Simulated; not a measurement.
# Pt on Pt (111), part 4 of 4

This session takes Pt and sets out to compare the adsorption sites of Pt.

DFT PBE+D3(BJ), scalar-relativistic, plane waves, PAW.

## Step 5: Start: Pt, hollow (nearest Pt)

input.yaml reads:

```yaml
crystal:
  lattice:
    - [5.5558884584, 0.0, 0.0]
    - [-2.7779442292, 4.8115405456, 0.0]
    - [0.0, 0.0, 25.8045458955]
  atoms:
    - { symbol: Pt, position: [0.3333333333, 0.1666666667, 0.329399325] }
    - { symbol: Pt, position: [0.3333333333, 0.6666666667, 0.329399325] }
    - { symbol: Pt, position: [0.8333333333, 0.1666666667, 0.329399325] }
    - { symbol: Pt, position: [0.8333333333, 0.6666666667, 0.329399325] }
    - { symbol: Pt, position: [0.6666666667, 0.3333333333, 0.4172978672] }
    - { symbol: Pt, position: [0.6666666667, 0.8333333333, 0.4172978672] }
    - { symbol: Pt, position: [0.1666666667, 0.3333333333, 0.4172978672] }
    - { symbol: Pt, position: [0.1666666667, 0.8333333333, 0.4172978672] }
    - { symbol: Pt, position: [0.0, 0.5, 0.5046029064] }
    - { symbol: Pt, position: [0.0, 0.0, 0.5046029064] }
    - { symbol: Pt, position: [0.5, 0.5, 0.5046029064] }
    - { symbol: Pt, position: [0.5, 0.0, 0.5046029064] }
    - { symbol: Pt, position: [0.3333333333, 0.6666666667, 0.5935036426] }
    - { symbol: Pt, position: [0.3333333333, 0.1666666667, 0.5935036426] }
    - { symbol: Pt, position: [0.8333333333, 0.6666666667, 0.5935036426] }
    - { symbol: Pt, position: [0.8333333333, 0.1666666667, 0.5935036426] }
    - { symbol: Pt, position: [0.1666666667, 0.3333333333, 0.6787599385] }
basis:
  ecutwfc: 420
kpoints:
  mp_grid: { grid: [6, 6, 1] }
hamiltonian:
  xc: pbe
  dispersion: d3bj
scf:
  occupations: { method: gaussian, width: 0.1 }
output:
  forces: true
  eigenvalues: true
  write_density: true
  write_potential: true
  elf: true
  volumetric_format: npy
relax:
  adjacent_minimum: "off"
  f_tol: 0.03
  max_steps: 70
  constraints: [{ sites: [0, 1, 2, 3, 4, 5, 6, 7] }]
efield:
  axis: 3
  dipole_correction: true
```

Run with:

```sh
$ dft run input.yaml --threads 4 --pin off --max-ram 10240MiB --backend cpu --events-out ev --progress --plain --runs-dir out
```

The program printed:

```text
Warning: RAYON_NUM_THREADS=4 ignored (pool sized by the plan → 4); use --threads N
Engine: dft, aarch64-unknown-linux-gnu
Pseudopotentials: kind: paw
Pseudopotential: Pt, paw, valence charge 18, recommended cutoff 420 eV (normal), Pt.paw
Functional definition: PBE
  parameter kappa = 0.804
  parameter beta = 0.06672455060314922
  exchange = pbe_x(kappa = kappa, mu = beta*pi^2/3)
  correlation = pbe_c(beta = beta)
Crystal: 17 atoms, lattice volume = 689.817 Å³
Basis set: ecut = 420 eV, 13539 PW (Γ), exchange–correlation on 80×80×360 points (8 copies of the dense FFT grid, shifted against one another)
Bands: 184, of which v1, the nominal top of the filled ones, is band 153 counted from 1 (152 counted from 0)
Symmetry: 6 space group operations
Space group: P3m1 (ITA 156), of the structure as read, at distance tolerance 8.8e-5 Å
k-points: 7 of 36 (time reversal used)
Non-local potential: Pt, projectors of the file, l = 0: 3, l = 1: 2, l = 2: 2, l = 3: 1
PAW form: soft (Blöchl's): semilocal exchange-correlation on the pseudo side does not see the compensation charge
PAW one-centre angular grid: Pt, 590 points (default); XC on 64 Gauss nodes
Initial density: superposition of atomic densities (neutral atoms: chi_scale 0, normalization atom), corrected by the library's trained network
Initial wavefunctions: pseudopotential atomic-orbital guess
Functional: x = pbe(κ = 0.804, μ = 0.2195149727645171), c = pbe(β = 0.06672455060314922)
SCF iter   1: F=—  HF=-212894.843427 eV  |F-HF|=—  |Δ(HF+E_count)|=         —  Δρ=8.28e-3  dr2=3.69e0  ethr=1.77e-3  p=0.108 e·Å  D=2.84e-2 V/Å  ΔV_dip=-0.73 eV  dr2_dipole=8.00e-1  V_vac-E_F(+/−)=4.46/5.19 eV  ⟨swp⟩=7.6  Hψ=5404  notcnv=0  defer=58
efield: sawtooth ramp at fractional position 0.9541 (placed from the atoms, in the widest stretch of the axis that holds none; the zero of the levels goes with the place), width 0.1000; the density the first Hamiltonian is built on has a dipole p = 0.108 e·Å; the dipole correction subtracts the counter field D = 2.84e-2 V/Å, which shifts the + side's vacuum level by -0.73 eV against the − side's; the planar-averaged density in the ramp window peaks in size at 1.3e-5 e/Å³
preconditioner: auto → LDOS  [metal: Δε(μ)=0.009 eV  Ē_g=7.086 eV  σ=0.100 eV  W_gap=0.05  n_scr=162 (ndim 8)  ℏωp=18.4 eV  f_vac=0.566  D(μ)=29.31/eV (n_scr^D=268)  β→1.0]
SCF iter   2: F=—  HF=-212894.798373 eV  |F-HF|=—  |Δ(HF+E_count)|=   4.51e-2  Δρ=3.47e-3  dr2=3.28e-1  ethr=1.21e-3  p=0.165 e·Å  D=4.32e-2 V/Å  ΔV_dip=-1.11 eV  dr2_dipole=7.23e-2  V_vac-E_F(+/−)=4.55/5.67 eV  ⟨swp⟩=1.9  Hψ=1499  notcnv=0  defer=112
SCF iter   3: F=—  HF=-212894.799921 eV  |F-HF|=—  |Δ(HF+E_count)|=   1.55e-3  Δρ=1.99e-3  dr2=1.33e-1  ethr=1.07e-4  p=0.152 e·Å  D=3.98e-2 V/Å  ΔV_dip=-1.03 eV  dr2_dipole=6.61e-3  V_vac-E_F(+/−)=4.56/5.59 eV  ⟨swp⟩=2.0  Hψ=1740  notcnv=0  defer=117
SCF iter   4: F=—  HF=-212894.788684 eV  |F-HF|=—  |Δ(HF+E_count)|=   1.12e-2  Δρ=7.67e-4  dr2=8.02e-3  ethr=4.34e-5  p=0.166 e·Å  D=4.34e-2 V/Å  ΔV_dip=-1.12 eV  dr2_dipole=1.71e-4  V_vac-E_F(+/−)=4.58/5.70 eV  ⟨swp⟩=2.0  Hψ=1720  notcnv=0  defer=117
SCF iter   5: F=—  HF=-212894.787827 eV  |F-HF|=—  |Δ(HF+E_count)|=   8.57e-4  Δρ=3.37e-4  dr2=3.04e-3  ethr=2.62e-6  p=0.162 e·Å  D=4.26e-2 V/Å  ΔV_dip=-1.10 eV  dr2_dipole=1.77e-4  V_vac-E_F(+/−)=4.58/5.68 eV  ⟨swp⟩=2.9  Hψ=2196  notcnv=0  defer=111
SCF iter   6: F=—  HF=-212894.787834 eV  |F-HF|=—  |Δ(HF+E_count)|=   6.70e-6  Δρ=1.82e-4  dr2=1.21e-3  ethr=9.94e-7  p=0.162 e·Å  D=4.25e-2 V/Å  ΔV_dip=-1.10 eV  dr2_dipole=2.21e-5  V_vac-E_F(+/−)=4.58/5.68 eV  ⟨swp⟩=1.1  Hψ=1204  notcnv=0  defer=111
SCF iter   7: F=—  HF=-212894.787835 eV  |F-HF|=—  |Δ(HF+E_count)|=   1.66e-6  Δρ=7.37e-5  dr2=1.26e-4  ethr=3.95e-7  p=0.162 e·Å  D=4.25e-2 V/Å  ΔV_dip=-1.10 eV  dr2_dipole=1.58e-6  V_vac-E_F(+/−)=4.58/5.68 eV  ⟨swp⟩=1.1  Hψ=1171  notcnv=0  defer=111
SCF iter   8: F=—  HF=-212894.787857 eV  |F-HF|=—  |Δ(HF+E_count)|=   2.18e-5  Δρ=2.77e-5  dr2=2.96e-5  ethr=4.10e-8  p=0.162 e·Å  D=4.25e-2 V/Å  ΔV_dip=-1.10 eV  dr2_dipole=4.25e-7  V_vac-E_F(+/−)=4.58/5.68 eV  ⟨swp⟩=2.0  Hψ=1650  notcnv=0  defer=111
SCF iter   9: F=-212894.787856 eV  HF=-212894.787858 eV  |F-HF|=1.86e-6  |Δ(HF+E_count)|=   7.48e-7  Δρ=1.59e-5  dr2=3.71e-6  ethr=7.35e-9  p=0.162 e·Å  D=4.25e-2 V/Å  ΔV_dip=-1.10 eV  dr2_dipole=4.13e-9  V_vac-E_F(+/−)=4.58/5.68 eV  ⟨swp⟩=22.1  Hψ=12700  notcnv=0
SCF 1 converged in 9 iterations: F = -212894.787856 eV  dr2 = 3.71e-6
relax step   1: F+E_penalty+E_count = -212894.78785605 eV  Δ(F+E_penalty+E_count) = +0.000e0 eV  max|allowed force component| = 2.197e0 eV/Å  Δτ_max = 0.0000 Å  (9 SCF iters, dr2 threshold 2.25e-5 eV, accepted)
[... 13 lines left out ...]
relax step   2: F+E_penalty+E_count = -212895.09437060 eV  Δ(F+E_penalty+E_count) = -3.065e-1 eV  max|allowed force component| = 3.276e-1 eV/Å  Δτ_max = 0.1949 Å  (8 SCF iters, dr2 threshold 1.00e-4 eV, accepted)
[... 13 lines left out ...]
relax step   3: F+E_penalty+E_count = -212895.10755469 eV  Δ(F+E_penalty+E_count) = -1.318e-2 eV  max|allowed force component| = 1.105e-1 eV/Å  Δτ_max = 0.0386 Å  (8 SCF iters, dr2 threshold 6.71e-6 eV, accepted)
[... 11 lines left out ...]
relax step   4: F+E_penalty+E_count = -212895.10863579 eV  Δ(F+E_penalty+E_count) = -1.081e-3 eV  max|allowed force component| = 8.516e-3 eV/Å  Δτ_max = 0.0093 Å  (8 SCF iters, accepted)
WARN: The output density's exchange-correlation potential varies sharply where the density is thin. Do not read a vacuum level from v_tot or v_xc, or from such a field of the output density. On a cell that repeats whose density bears no net charge and no dipole along the vacuum's axis use v_es (v_loc + v_h of the components); under efield.dipole_correction with no amplitude use v_es + v_field, which holds any external_charges[].barrier, or the levels of the report's work_function block, which leave it out; under a non-zero efield.amplitude the vacuum is tilted and has no level; on a cell that repeats and bears such a dipole with no correction it is tilted too, and efield.dipole_correction with no amplitude gives each side of its ramp a level where efield: is served; in a cell that repeats whose density bears a net charge (total_charge, or a fill off its count) it is curved and has none; of a slab under crystal.periodic whose density bears no net charge use v_es, which has a level on each side, short of where the two are joined; of another it falls or rises all the way out and has none; of a slab beside external_charges read slab_vacuum_level instead, which it has where they leave it neutral. The grid or the basis barely resolves most such structure, and the values can differ between equally converged runs; as a rule a tighter scf.convergence.dr2_threshold does not remove it. Where the density itself ripples (under the LDA too) a higher basis.ecutwfc lessens it. The files hold the spikes' plane waves up to the density's cutoff. Files: v_tot_of_output_density and the like, and their columns of v_z.tsv (output.write_potential); v_xc_of_output_density and the like, and their columns of v_comp_z.tsv (output.write_potential_components). Measured: with its Gaussian average of σ = 0.25 Å subtracted twice, the exchange-correlation potential is over 0.1 eV at 183 of the grid points where the equally averaged density (valence and model cores) is under 1e-3 e/Å³, and 0.222 eV at the most among them, at an averaged density of 9.5e-4 e/Å³. The input density's (outcome.potential() and, of a run that writes arrays, v_tot and v_xc) is over 0.1 eV, so measured, at 217 points of its own thin density, 0.221 eV at the most. See output.write_potential in the manual, Limitations
SCF converged after 8 iterations
Free energy (F): -212895.108636 eV
Harris-Foulkes:  -212895.108636 eV  (|F-HF|=2.93e-8)
Internal energy: -212894.958265 eV  (E = F + TS)
E sigma→0 (E₀):  -212895.033451 eV
Entropy (-TS):   -0.150370 eV (-8.845 meV/atom)
Fermi energy:    5.470446 eV
Dipole field:    D = 0.046874 V/Å  (p = 0.178691 e·Å, saw-weighted, corrected)
Work function:   Φ+ = 4.4582 eV   Φ− = 5.6678 eV
Levels:          The Fermi level and band energies are counted from a zero that moves with the ramp; work functions are not
--- Per-component energies (eV) ---
  E_band       = -7569.207345
  E_kinetic    = 10832.328959
  E_local      = -559779.893109  (includes V_loc(G=0)·N_el)
  E_nonlocal   = 3402.155057
  E_hartree    = 274004.415308
  E_xc         = -4441.822451
  E_vxc        = -5136.134806  (∫ρ·V_xc dr)
  E_paw        = -160719.830115  (= ΣΔE_a)
  E_vpaw       = -4907.831156  (= ΣTr[D̂ρ^β])
  E_aug_tail   = 0.003437  (compensation charges beyond the density's cutoff)
  E_efield     = 0.004188  (sawtooth field / dipole correction)
  E_vefield    = 11.253974  (∫n·V_field dr)
  E_ewald      = 223817.532665
  E_disp       = -9.852205  (pairwise vdW)
  E_smearing   = -0.150370  (= −TS)
  E_closure    = -0.000000  (closes the sum)
  Σ components = -212895.108636   (vs F -212895.108636, Δ=0.00e0)
--- Forces (eV/Å), atoms counted from 1 ---
  atom   1  Pt     0.00852872    -0.00492406    -0.16264362
  atom   2  Pt     0.00000000     0.00984812    -0.16264362
  atom   3  Pt    -0.00852872    -0.00492406    -0.16264362
  atom   4  Pt     0.00000000    -0.00000000    -0.48070481
  atom   5  Pt     0.00000000    -0.01150706     0.26648960
  atom   6  Pt    -0.00996541     0.00575353     0.26648960
  atom   7  Pt     0.00000000    -0.00000000     0.15962372
  atom   8  Pt     0.00996541     0.00575353     0.26648960
  atom   9  Pt    -0.00007713     0.00004453     0.00714849
  atom  10  Pt     0.00000000    -0.00008907     0.00714849
  atom  11  Pt     0.00007713     0.00004453     0.00714849
  atom  12  Pt    -0.00000000     0.00000000    -0.00138937
  atom  13  Pt     0.00000000    -0.00412953     0.00075691
  atom  14  Pt    -0.00357628     0.00206476     0.00075691
  atom  15  Pt     0.00000000    -0.00000000    -0.00417049
  atom  16  Pt     0.00357628     0.00206476     0.00075691
  atom  17  Pt     0.00000000    -0.00000000    -0.00851626
  max |Σ_I F_I| component: 9.70e-5 eV/Å
--- Band table (eV; the first three rows and the last of 7) ---
  k-point 0: bands = ["-93.1935", "-93.0164", "-92.9667", "-92.9569", "-92.9502", "-92.9502", "-92.9433", "-92.9433", "-92.9255", "-92.9084", "-92.9084", "-92.5174", "-92.5004", "-92.5004", "-92.4354", "-92.4021", "-91.6615", "-47.5582", "-47.5148", "-47.5148", "-47.4204", "-47.4178", "-47.4178", "-47.4029", "-47.3938", "-47.2895", "-47.2895", "-47.2841", "-47.2221", "-47.2221", "-47.1994", "-47.1900", "-47.1900", "-47.1546", "-47.1546", "-47.1451", "-47.1363", "-47.1257", "-47.1257", "-47.0905", "-47.0905", "-47.0875", "-47.0513", "-47.0513", "-47.0365", "-47.0200", "-47.0200", "-46.9948", "-46.9881", "-46.9646", "-46.9646", "-46.9221", "-46.9221", "-46.7445", "-46.7222", "-46.7222", "-46.7168", "-46.7168", "-46.6284", "-46.6284", "-46.5273", "-46.5022", "-46.5022", "-46.4490", "-46.3736", "-46.1225", "-45.8324", "-45.8324", "-4.1690", "-2.9399", "-1.9565", "-1.5926", "-1.4038", "-1.3770", "-1.3770", "-1.2486", "-1.2486", "-1.2165", "-0.8784", "-0.8147", "-0.8147", "-0.6925", "-0.6153", "-0.6153", "-0.4249", "-0.3821", "-0.3821", "0.2496", "0.3108", "0.3108", "1.1098", "1.2344", "1.2344", "1.5027", "1.5743", "1.5743", "1.5903", "1.6455", "1.6757", "1.6757", "1.8008", "1.8008", "1.9332", "1.9332", "2.0738", "2.1621", "2.1621", "2.2034", "2.3158", "2.3158", "2.4409", "2.4409", "2.5490", "2.9104", "2.9104", "2.9723", "3.0806", "3.0806", "3.1633", "3.4982", "3.4982", "3.6399", "3.8058", "3.8058", "3.8928", "4.0294", "4.0294", "4.3078", "4.3078", "4.3226", "4.5195", "4.5195", "4.7660", "4.8016", "4.8016", "5.0828", "5.0828", "5.2858", "5.3245", "5.3245", "5.3551", "5.3812", "5.3812", "5.5137", "5.5137", "5.5429", "5.5429", "5.5743", "5.6439", "5.6966", "5.7236", "5.7236", "5.8467", "5.9125", "5.9125", "6.0636", "6.0824", "6.0824", "6.4043", "6.4278", "6.4278", "7.6660", "7.8160", "7.8932", "7.8932", "8.1312", "8.1312", "8.1848", "8.4629", "8.5471", "8.5471", "10.1091", "10.4781", "10.4781", "10.8384", "11.0196", "11.4263", "11.4998", "11.4998", "11.5541", "11.8346", "11.8346", "11.9725", "12.6079"]
[... 3 lines left out ...]
--- Relaxed structure (4 steps of the walk, 4 accepted, 0 SCFs on fresh bases) ---
  F+E_penalty+E_count = -212895.10863579 eV   max|allowed force component| = 8.516e-3 eV/Å
  atoms:
    - { symbol: Pt, position: [0.3333333333333333, 0.16666666666666666, 0.329399325] }
    - { symbol: Pt, position: [0.3333333333333333, 0.6666666666666665, 0.329399325] }
    - { symbol: Pt, position: [0.8333333333333334, 0.16666666666666666, 0.329399325] }
    - { symbol: Pt, position: [0.8333333333333335, 0.6666666666666666, 0.329399325] }
    - { symbol: Pt, position: [0.6666666666666667, 0.3333333333333333, 0.4172978672] }
    - { symbol: Pt, position: [0.6666666666666667, 0.8333333333333334, 0.4172978672] }
    - { symbol: Pt, position: [0.16666666666666669, 0.33333333333333337, 0.4172978672] }
    - { symbol: Pt, position: [0.1666666666666668, 0.8333333333333334, 0.4172978672] }
    - { symbol: Pt, position: [6.691412726994583e-6, 0.4999933085872729, 0.5042834102986635] }
    - { symbol: Pt, position: [6.6914127270148545e-6, 1.3382825453986172e-5, 0.5042834102986635] }
    - { symbol: Pt, position: [0.49998661717454596, 0.4999933085872729, 0.5042834102986635] }
    - { symbol: Pt, position: [0.5, -2.6122894697442645e-17, 0.5074571023882235] }
    - { symbol: Pt, position: [0.33736627661346924, 0.6747325532269384, 0.5939540249419578] }
    - { symbol: Pt, position: [0.3373662766134693, 0.1626337233865307, 0.5939540249419578] }
    - { symbol: Pt, position: [0.8333333333333335, 0.6666666666666666, 0.5934805070111359] }
    - { symbol: Pt, position: [0.8252674467730614, 0.1626337233865307, 0.5939540249419578] }
    - { symbol: Pt, position: [0.16666666666666669, 0.33333333333333337, 0.6703998987868279] }
```

It took 2.1 min on 4 threads of Arm Neoverse V2, shared host; peak memory 2.7 GiB.

Relaxation path:

| step | E - E(step 1) (eV/cell) | largest force component (eV/Å) |
| --- | --- | --- |
| 1 | 0.0000 | 2.1971 |
| 2 | -0.3065 | 0.3276 |
| 3 | -0.3197 | 0.1105 |
| 4 | -0.3208 | 0.0085 |

Step 1 is the start.

Read from this run: work function 4.46 eV (top face), 5.67 eV (bottom face); dipole along +c 0.179 e·Å per cell.

Plane-averaged electrostatic potential energy of an electron across the slab, counted from the Fermi level:

(z (Å), V (eV)): (2.58, 5.67), (2.87, 5.67), (3.44, 5.67), (3.73, 5.67), (4.30, 5.67), (4.59, 5.67), (5.16, 5.66), (5.45, 5.65), (6.02, 5.60), (6.31, 5.52), (6.88, 4.90), (7.17, 3.91), (7.74, -4.64), (8.03, -14.69), (8.60, -23.52), (8.89, -17.62), (9.46, -1.09), (9.75, -0.69), (10.04, -6.48), (10.61, -23.12), (10.90, -23.53), (11.47, -7.55), (11.76, -1.18), (12.33, -7.48), (12.62, -17.10), (13.19, -23.14), (13.48, -16.32), (14.05, -0.75), (14.34, -0.91), (14.91, -17.06), (15.20, -23.43), (15.77, -15.92), (16.06, -6.03), (16.34, 0.11), (16.92, -0.73), (17.20, -1.83), (17.78, -0.02), (18.06, 2.22), (18.64, 4.08), (18.92, 4.29), (19.50, 4.42), (19.78, 4.44), (20.36, 4.45), (20.64, 4.46), (21.22, 4.46), (21.50, 4.46), (22.08, 4.46), (22.36, 4.46), (22.94, 4.46), (23.22, 4.46)

Density in a lattice plane of the grid's cell (edges 5.56 and 25.80 Å, at 0.163 of the third edge), which holds Pt.

Ten even steps from ' ' (0.00 e/Å³) to '@' (11.10 e/Å³):
```
            
            
            
            
            
            
            
    @@....@@
            
....  ....  
            
            
    ++    ++
    ::    ::
            
            
            
            
            
            
```
Columns run along the first of these edges and rows up along the second, over one cell in 6 and 20 even steps from the bottom left corner. Atoms in the plane (fractional): Pt at (0.33, 0.33), Pt at (0.83, 0.33), Pt at (0.34, 0.59), Pt at (0.83, 0.59).

ELF in the same plane.

Values, 12 rows by 6 columns:
```
0.00 0.00 0.00 0.00 0.00 0.00
0.00 0.00 0.00 0.00 0.00 0.00
0.05 0.05 0.03 0.00 0.00 0.03
0.43 0.43 0.26 0.08 0.08 0.26
0.30 0.32 0.67 0.36 0.38 0.67
0.38 0.36 0.24 0.38 0.36 0.24
0.36 0.36 0.24 0.35 0.35 0.24
0.34 0.36 0.67 0.34 0.36 0.67
0.06 0.06 0.08 0.06 0.06 0.08
0.00 0.00 0.00 0.00 0.00 0.00
0.00 0.00 0.00 0.00 0.00 0.00
0.00 0.00 0.00 0.00 0.00 0.00
```
Columns run along the first of these edges and rows up along the second, over one cell in 6 and 12 even steps from the bottom left corner. Atoms in the plane (fractional): Pt at (0.33, 0.33), Pt at (0.83, 0.33), Pt at (0.34, 0.59), Pt at (0.83, 0.59).

Both are smooth fields of the valence electrons: close to the nuclei they are not physical.

## Step 6: Pt: energies by site

The adsorption energy counts from the clean slab and the free Pt (-12517.475 eV, from a separate run in a box, with its spin free); negative means bound. Places are fractions of a and b; there is one adsorbate per 26.7 Å². Heights count from the highest slab atom, and bonded means within 1.25 times the sum of covalent radii.

| start | ends at | E_ads (eV) | height (Å) | shortest contact (Å) | Δφ, top (eV) | Δ dipole (e·Å) |
| --- | --- | --- | --- | --- | --- | --- |
| top (Pt) at (0.33, 0.67) | (0.33, 0.67), 1 bonded | -3.31 | 2.15 | Pt–Pt 2.40 | -0.87 | +0.127 |
| hollow (nearest Pt) at (0.00, 0.00) | (0.00, 0.00), 3 bonded | -4.64 | 2.01 | Pt–Pt 2.58 | -1.21 | +0.173 |
| bridge (Pt-Pt) at (0.08, 0.17) | (0.17, 0.33), 3 bonded | -4.81 | 1.97 | Pt–Pt 2.57 | -1.25 | +0.180 |
| hollow (nearest Pt) at (0.17, 0.33) | (0.17, 0.33), 3 bonded | -4.81 | 1.97 | Pt–Pt 2.57 | -1.24 | +0.180 |

## Step 7: Summary of results

The summary covers parts 1 to 4.

| quantity | value |
| --- | --- |
| Pt: lowest end | E_ads -4.81 eV, from the hollow (nearest Pt) start, 3 bonded, 1.97 Å high |

The strongest binding of Pt is 4.81 eV, a strong chemical bond when counted from the free atom, not from the element's molecule or solid; the ends span 1.50 eV. It lowers the work function by 1.24 eV, as a dipole layer with its positive end outwards does. The slab runs have no spin polarisation, while the free adsorbate has its spin; a moment that survived on the surface would lower E_ads. A start on a symmetric site keeps its symmetry, so an end may be a saddle point and not a minimum. Spin-orbit coupling is left out for Pt.
